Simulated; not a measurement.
**Si (I4/mmm): all-electron equation of state in Python**

Where is the equilibrium volume of Si (I4/mmm) with all electrons, and how stiff is it? A script is to give an all-electron equation of state; the system is Si (I4/mmm).

All numbers are computed with the Python package of the program. Level of theory: DFT PBE, all-electron LAPW.

## Step 1: The system

The structure is tetragonal, space group I4/mmm (No. 139). The conventional cell has a = 3.254 Å, b = 3.254 Å, c = 2.641 Å, α = 90.00°, β = 90.00°, γ = 90.00°. Si (site symmetry 4/mmm) is surrounded by 10 Si at 2.64 to 2.65 Å.

No structure file is read: the coordinates are typed or built in the script.

## Step 2: Script

Contents of run_eos_lapw.py:

```python
"""E(V) of Si on LAPW."""

import dft as az
from ase.eos import EquationOfState
from ase.units import GPa
import numpy as np

VECTORS = np.array([
    [-1.626915, 1.626915, 1.32033],
    [1.626915, -1.626915, 1.32033],
    [1.626915, 1.626915, -1.32033],
])
SITES = [
    ("Si", (0.0, 0.0, 0.0)),
]


def build(cell):
    crystal = az.Crystal(lattice=az.Lattice.of(cell))
    for symbol, position in SITES:
        crystal = crystal.atom(symbol, position)
    return crystal

volumes, energies = [], []
for scale in np.linspace(0.94, 1.06, 5):
    cell = VECTORS * scale ** (1 / 3)
    model = (
        build(cell).calculation()
        .functional(az.Functional.PBE)
        .occupations("cold", width=50 * az.meV)
        .kpoints(14, 14, 14)
        .pseudopotentials("all_electron", lapw=True)
    )
    summary = model.run(threads=1).report
    volumes.append(abs(np.linalg.det(cell)) / len(SITES))
    energies.append(summary["free_energy_ev"] / len(SITES))
    print(f"{scale:.3f} {volumes[-1]:9.4f} A^3/atom {energies[-1]:16.5f} eV/atom  (estimated basis error {1000 * summary['lapw_basis_errors']['total_ev_per_atom']:.2f} meV/atom)")
v0, e0, bulk = EquationOfState(volumes, energies, eos="birchmurnaghan").fit()
print(f"V0 = {v0:.4f} A^3/atom, B0 = {bulk / GPa:.1f} GPa")
```

## Step 3: The run

The run is started by

```
python run_eos_lapw.py
```

The program printed:

```text
0.940   13.1401 A^3/atom      -7891.74303 eV/atom  (estimated basis error 0.10 meV/atom)
0.970   13.5595 A^3/atom      -7891.76632 eV/atom  (estimated basis error 0.10 meV/atom)
1.000   13.9789 A^3/atom      -7891.77950 eV/atom  (estimated basis error 0.11 meV/atom)
1.030   14.3982 A^3/atom      -7891.78436 eV/atom  (estimated basis error 0.11 meV/atom)
1.060   14.8176 A^3/atom      -7891.78265 eV/atom  (estimated basis error 0.11 meV/atom)
V0 = 14.4857 A^3/atom, B0 = 83.4 GPa
```

It took 24 s on 1 thread of Arm Neoverse V2, shared host; peak memory 0.36 GiB.

## Step 4: The engine's runs

From the records of these 5 runs:

```tsv
run	volume (Å³/atom)	energy from run 4 (meV/atom)	SCF cycles	CPU time (s)
1	13.140	41.33	5	4.7
2	13.560	18.04	5	4.7
3	13.979	4.86	5	4.6
4	14.398	0.00	5	4.6
5	14.818	1.71	5	4.6
```

Energies are free energies F = E - TS of the smeared occupations. 

## Step 5: Outcome

| quantity | value |
| --- | --- |
| runs compared | 5 |
| range of energy | 41.33 meV/atom |
| lowest point, volume (Å³/atom) | 14.398 |
| equilibrium volume (fit) | 14.49 Å³/atom |
| bulk modulus (fit) | 83 GPa |

**Reading.** A third-order Birch-Murnaghan fit through the 5 points has its minimum at 14.49 Å³ an atom, 3.6 % above the typed cell, with a bulk modulus of 83 GPa and dB/dP = 6.5. From that minimum the energy rises by 41.5 meV an atom on the compressed side and 1.9 meV on the expanded side. The window is off centre, so dB/dP is rough. Reading the output:
- All-electron totals depend on functional, relativistic treatment and basis; only differences at equal settings carry meaning.
- Shape and fractional positions are held along the curve, so the bulk modulus is an upper value where they are free to relax, by a factor of two or more in layered or hydrogen-bonded cells.
- This isn't the structure that Si takes at ambient conditions. Whether this is the phase that is stable at ambient conditions was not tested.
